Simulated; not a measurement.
# CH6BrClHfOSi: one molecule under many settings, part 2 of 2

Gaussian basis; the settings change from run to run.

### Step 8. B2GP-PLYP/x2c-TZVPPall

The input, in.yaml:

```yaml
crystal:
  periodic: [false, false, false]
  atoms:
    - {symbol: C, position_ang: [-2.114064, 0.634776, -0.259445]}
    - {symbol: Hf, position_ang: [-0.617971, -0.207834, 1.100614]}
    - {symbol: Cl, position_ang: [-0.436612, 1.292772, 2.893432]}
    - {symbol: Br, position_ang: [-1.408504, -2.505026, 1.715096]}
    - {symbol: O, position_ang: [0.984769, -0.261447, 0.065842]}
    - {symbol: Si, position_ang: [2.378777, -0.315880, -0.807394]}
    - {symbol: H, position_ang: [-2.239706, 0.007463, -1.149226]}
    - {symbol: H, position_ang: [-3.088671, 0.710944, 0.236499]}
    - {symbol: H, position_ang: [-1.830333, 1.638670, -0.594899]}
    - {symbol: H, position_ang: [2.123531, -1.023832, -2.086469]}
    - {symbol: H, position_ang: [2.833924, 1.069386, -1.083674]}
    - {symbol: H, position_ang: [3.414870, -1.039993, -0.030365]}
basis:
  gaussian: {orbitals: x2c-TZVPPall}
hamiltonian: {xc: {name: B2GP-PLYP}}
output: {forces: true}
```

On the command line:

```sh
> dft run in.yaml --threads 2 --pin off --events-out ev --progress --plain --max-ram 22528MiB --backend cuda --devices 0, --max-vram 18GiB
```

The log of the run:

```text
Functional definition: B2GP-PLYP
  name "B2GP-PLYP"
  cite "Karton, Tarnopolsky, Lamère, Schatz & Martin, J. Phys. Chem. A 112, 12868 (2008) doi:10.1021/jp801805p"
  cite "Becke, Phys. Rev. A 38, 3098 (1988) doi:10.1103/PhysRevA.38.3098"
  cite "Lee, Yang & Parr, Phys. Rev. B 37, 785 (1988) doi:10.1103/PhysRevB.37.785"
  parameter a = 0.65
  parameter c = 0.36
  exchange = (1 - a)*b88_x + a*exact_x
  correlation = (1 - c)*lyp_c + c*(mp2_os + mp2_ss)
2471 factors; integrals over basis functions are off by at most 1.0e-3 eV
mean field evaluation 1: about -504826.8369 eV, gradient 6.5e1 eV
mean field evaluation 2: about -504826.9149 eV, gradient 6.5e1 eV
mean field evaluation 4: about -504834.6798 eV, gradient 1.1e1 eV
mean field evaluation 8: about -504834.8868 eV, gradient 7.6e-1 eV
mean field evaluation 16: about -504834.8881 eV, gradient 5.4e-4 eV
mean field -504834.88812373 eV, -18552.3399491698 hartree, gradient 6.3e-6 eV, S^2 0.000000; 0 other end points of the search recorded, 0 dependent functions left out
44 core orbitals not correlated: weight in the atoms' cores, before any rotation towards them, 1.000 or more for the frozen orbitals, at most 0.000 for the correlated occupied ones
reference -504834.88830038 eV, -18552.3399556614 hartree; 35, 35 occupied and 296, 296 virtual orbitals, 2471 factors
second order -46.70393882 eV of doubles, -0.00000000 eV of singles
the calculation of the forces begins
Total energy: -504851.70171836 eV, -18552.9578373756 hartree
Relativity: scalar
Atom 0 at    -2.114064     0.634776    -0.259445 Å, force    -0.004252     0.003913    -0.005509 eV/Å
Atom 1 at    -0.617971    -0.207834     1.100614 Å, force     0.057944    -0.068259    -0.065667 eV/Å
Atom 2 at    -0.436612     1.292772     2.893432 Å, force    -0.021729    -0.147287    -0.177076 eV/Å
Atom 3 at    -1.408504    -2.505026     1.715096 Å, force     0.092682     0.285450    -0.074008 eV/Å
Atom 4 at     0.984769    -0.261447     0.065842 Å, force    -0.377318     0.018255     0.237376 eV/Å
Atom 5 at     2.378777    -0.315880    -0.807394 Å, force     0.288433    -0.010357    -0.182727 eV/Å
Atom 6 at    -2.239706     0.007463    -1.149226 Å, force     0.032125     0.074251     0.135019 eV/Å
Atom 7 at    -3.088671     0.710944     0.236499 Å, force     0.147035    -0.019909    -0.050473 eV/Å
Atom 8 at    -1.830333     1.638670    -0.594899 Å, force    -0.022625    -0.142630     0.060229 eV/Å
Atom 9 at     2.123531    -1.023832    -2.086469 Å, force     0.036551     0.106784     0.194350 eV/Å
Atom 10 at     2.833924     1.069386    -1.083674 Å, force    -0.070507    -0.209627     0.043233 eV/Å
Atom 11 at     3.414870    -1.039993    -0.030365 Å, force    -0.158339     0.109416    -0.114747 eV/Å
Dipole moment:     0.159876     0.078176    -0.336361 e Å
```

It took 16 s on 1 × H100 (card shared with other runs) with 2 threads of AMD EPYC 7R13, shared host; peak host memory 2.7 GiB.

Largest force 0.446 eV/Å, dipole 1.83 D.

### Step 9. B2GP-PLYP/def2-SVPD

Set apart from the defaults: a point charge of 1.00 e beside it.

Edit in.yaml of step 8 so:

```diff
@@ -16,3 +16,3 @@
 basis:
-  gaussian: {orbitals: x2c-TZVPPall}
+  gaussian: {orbitals: def2-SVPD, point_charges: [{charge: 1.00, position_ang: [5.944, -0.275, 0.705]}]}
 hamiltonian: {xc: {name: B2GP-PLYP}}
```

On the command line:

```sh
> dft run in.yaml --threads 2 --pin off --events-out ev --progress --plain --max-ram 22528MiB --backend cpu
```

The log of the run:

```text
Functional definition: B2GP-PLYP
  name "B2GP-PLYP"
  cite "Karton, Tarnopolsky, Lamère, Schatz & Martin, J. Phys. Chem. A 112, 12868 (2008) doi:10.1021/jp801805p"
  cite "Becke, Phys. Rev. A 38, 3098 (1988) doi:10.1103/PhysRevA.38.3098"
  cite "Lee, Yang & Parr, Phys. Rev. B 37, 785 (1988) doi:10.1103/PhysRevB.37.785"
  parameter a = 0.65
  parameter c = 0.36
  exchange = (1 - a)*b88_x + a*exact_x
  correlation = (1 - c)*lyp_c + c*(mp2_os + mp2_ss)
2085 factors; integrals over basis functions are off by at most 1.2e-3 eV
mean field evaluation 1: about -94873.9821 eV, gradient 5.9e1 eV
mean field evaluation 2: about -94874.0928 eV, gradient 5.9e1 eV
mean field evaluation 4: about -94881.1309 eV, gradient 7.4e0 eV
mean field evaluation 8: about -94881.2670 eV, gradient 7.4e-1 eV
mean field evaluation 16: about -94881.2684 eV, gradient 4.7e-4 eV
mean field -94881.26843105 eV, -3486.8223020073 hartree, gradient 3.1e-6 eV, S^2 0.000000; 0 other end points of the search recorded, 0 dependent functions left out
21 core orbitals not correlated: weight in the atoms' cores, before any rotation towards them, 1.000 or more for the frozen orbitals, at most 0.000 for the correlated occupied ones
reference -94881.26860829 eV, -3486.8223085208 hartree; 28, 28 occupied and 169, 169 virtual orbitals, 2085 factors
second order -33.89851843 eV of doubles, -0.00000000 eV of singles
the calculation of the forces begins
Total energy: -94893.47207492 eV, -3487.2707776478 hartree
Atom 0 at    -2.114064     0.634776    -0.259445 Å, force     0.179404    -0.069086     0.082281 eV/Å
Atom 1 at    -0.617971    -0.207834     1.100614 Å, force    -1.275455    -0.135025     0.483986 eV/Å
Atom 2 at    -0.436612     1.292772     2.893432 Å, force     0.093277     0.205095     0.208591 eV/Å
Atom 3 at    -1.408504    -2.505026     1.715096 Å, force     0.027758    -0.044664    -0.012065 eV/Å
Atom 4 at     0.984769    -0.261447     0.065842 Å, force     0.911138    -0.065932    -0.265184 eV/Å
Atom 5 at     2.378777    -0.315880    -0.807394 Å, force    -0.619796     0.289448    -0.868453 eV/Å
Atom 6 at    -2.239706     0.007463    -1.149226 Å, force    -0.035440    -0.116652    -0.134909 eV/Å
Atom 7 at    -3.088671     0.710944     0.236499 Å, force    -0.140787     0.006739     0.082331 eV/Å
Atom 8 at    -1.830333     1.638670    -0.594899 Å, force     0.034693     0.178774    -0.041181 eV/Å
Atom 9 at     2.123531    -1.023832    -2.086469 Å, force     0.257070    -0.033825     0.162547 eV/Å
Atom 10 at     2.833924     1.069386    -1.083674 Å, force     0.238441    -0.064720     0.100250 eV/Å
Atom 11 at     3.414870    -1.039993    -0.030365 Å, force     0.627249    -0.068566     0.271692 eV/Å
Dipole moment:    -0.435312     0.082885    -0.426177 e Å
```

Wall time 37 s (2 threads of AMD EPYC 7R13, shared host).

Largest force 1.371 eV/Å, dipole 2.95 D.

### Step 10. PBE/def2-mTZVPP

Edit in.yaml of step 9 so:

```diff
@@ -16,4 +16,4 @@
 basis:
-  gaussian: {orbitals: def2-SVPD, point_charges: [{charge: 1.00, position_ang: [5.944, -0.275, 0.705]}]}
-hamiltonian: {xc: {name: B2GP-PLYP}}
+  gaussian: {orbitals: def2-mTZVPP}
+hamiltonian: {xc: {name: PBE}}
 output: {forces: true}
```

Same command.

The log of the run:

```text
Functional definition: PBE
  name "PBE"
  cite "Perdew, Burke & Ernzerhof, Phys. Rev. Lett. 77, 3865 (1996) doi:10.1103/PhysRevLett.77.3865"
  parent pbe
  parameter kappa = 0.804
  parameter beta = 0.06672455060314922
  exchange = pbe_x(kappa = kappa, mu = beta*pi^2/3)
  correlation = pbe_c(beta = beta)
1883 factors; their error is unknown
mean field evaluation 1: about -94904.2410 eV, gradient 9.2e1 eV
mean field evaluation 2: about -94768.5514 eV, gradient 2.4e2 eV
mean field evaluation 4: about -94918.7072 eV, gradient 2.9e1 eV
mean field evaluation 8: about -94920.7700 eV, gradient 5.9e-1 eV
mean field evaluation 16: about -94920.7251 eV, gradient 7.9e-4 eV
mean field -94920.72510851 eV, -3488.2723081594 hartree, gradient 1.7e-5 eV, S^2 0.000000; 0 other end points of the search recorded, 0 dependent functions left out
the calculation of the forces begins
reference -94920.72516155 eV, -3488.2723101086 hartree; 49, 49 occupied and 150, 150 virtual orbitals, 1883 factors
Total energy: -94920.72516155 eV, -3488.2723101086 hartree
Atom 0 at    -2.114064     0.634776    -0.259445 Å, force     0.082833    -0.041733     0.062827 eV/Å
Atom 1 at    -0.617971    -0.207834     1.100614 Å, force    -0.193910    -0.065880     0.124648 eV/Å
Atom 2 at    -0.436612     1.292772     2.893432 Å, force     0.020569     0.232105     0.267910 eV/Å
Atom 3 at    -1.408504    -2.505026     1.715096 Å, force    -0.098590    -0.258193     0.067363 eV/Å
Atom 4 at     0.984769    -0.261447     0.065842 Å, force    -0.182629     0.022964     0.073214 eV/Å
Atom 5 at     2.378777    -0.315880    -0.807394 Å, force     0.478997    -0.019253    -0.295123 eV/Å
Atom 6 at    -2.239706     0.007463    -1.149226 Å, force    -0.046456    -0.133314    -0.225055 eV/Å
Atom 7 at    -3.088671     0.710944     0.236499 Å, force    -0.241855     0.026190     0.102862 eV/Å
Atom 8 at    -1.830333     1.638670    -0.594899 Å, force     0.047594     0.243172    -0.096690 eV/Å
Atom 9 at     2.123531    -1.023832    -2.086469 Å, force    -0.028887    -0.077350    -0.139044 eV/Å
Atom 10 at     2.833924     1.069386    -1.083674 Å, force     0.048846     0.150644    -0.029501 eV/Å
Atom 11 at     3.414870    -1.039993    -0.030365 Å, force     0.113489    -0.079352     0.086590 eV/Å
Dipole moment:     0.178632     0.088478    -0.363079 e Å
```

Wall time 4.3 s (2 threads of AMD EPYC 7R13, shared host).

Largest force 0.563 eV/Å, dipole 1.99 D.

### Step 11. The runs in one table

```
                 level  charge  multiplicity               geometry  functions  energy (eV)   time
       BHLYP/def2-TZVP       0             1                relaxed        260   -94940.306   13 s
    PBE0-DH/def2-TZVPD       1             2                relaxed        320   -94910.837   37 s
       revPBE/def2-SVP       0             1                 shaken        158   -94912.756  7.5 s
     B3LYP5/def2-TZVPP       0             3                 shaken        334   -94931.763   22 s
      HSE06/def2-mTZVP       0             1  relaxed, point charge        177   -94923.800  7.5 s
   PBE0-DH/def2-mTZVPP       0             1                relaxed        199   -94919.264   38 s
B2GP-PLYP/x2c-TZVPPall       0             1                relaxed        375  -504851.702   16 s
   B2GP-PLYP/def2-SVPD       0             1  relaxed, point charge        218   -94893.472   37 s
       PBE/def2-mTZVPP       0             1                relaxed        199   -94920.725  4.3 s
```

### Step 12. What came out

The summary covers parts 1 to 2.

```
                                         quantity                      value
                                             runs                          9
                                         quickest     PBE/def2-mTZVPP, 4.3 s
                                          slowest  PBE0-DH/def2-mTZVPP, 38 s
spread of total energies, same state and geometry                409932.4 eV
                  dipole, same state and geometry             1.83 to 2.05 D
```

In words: Run time spans a factor of 9, from PBE/def2-mTZVPP to PBE0-DH/def2-mTZVPP. The jobs differ in tasks and options as well as level. Total energies at one charge and spin differ by 409932 eV between levels, so only differences within one level mean anything. Some of these runs are scalar-relativistic and others not, which shifts the totals of all-electron atoms past neon by eV; core potentials, where a basis has them, take the core out of the total altogether. At the PBE0-D4/def2-TZVP geometry and in the same state, runs without warnings or point charges leave forces up to 0.56 eV/Å (PBE/def2-mTZVPP), against 17.6 eV/Å where the atoms were moved. At that geometry and state the dipole changes by 12 % between the lowest and highest value.
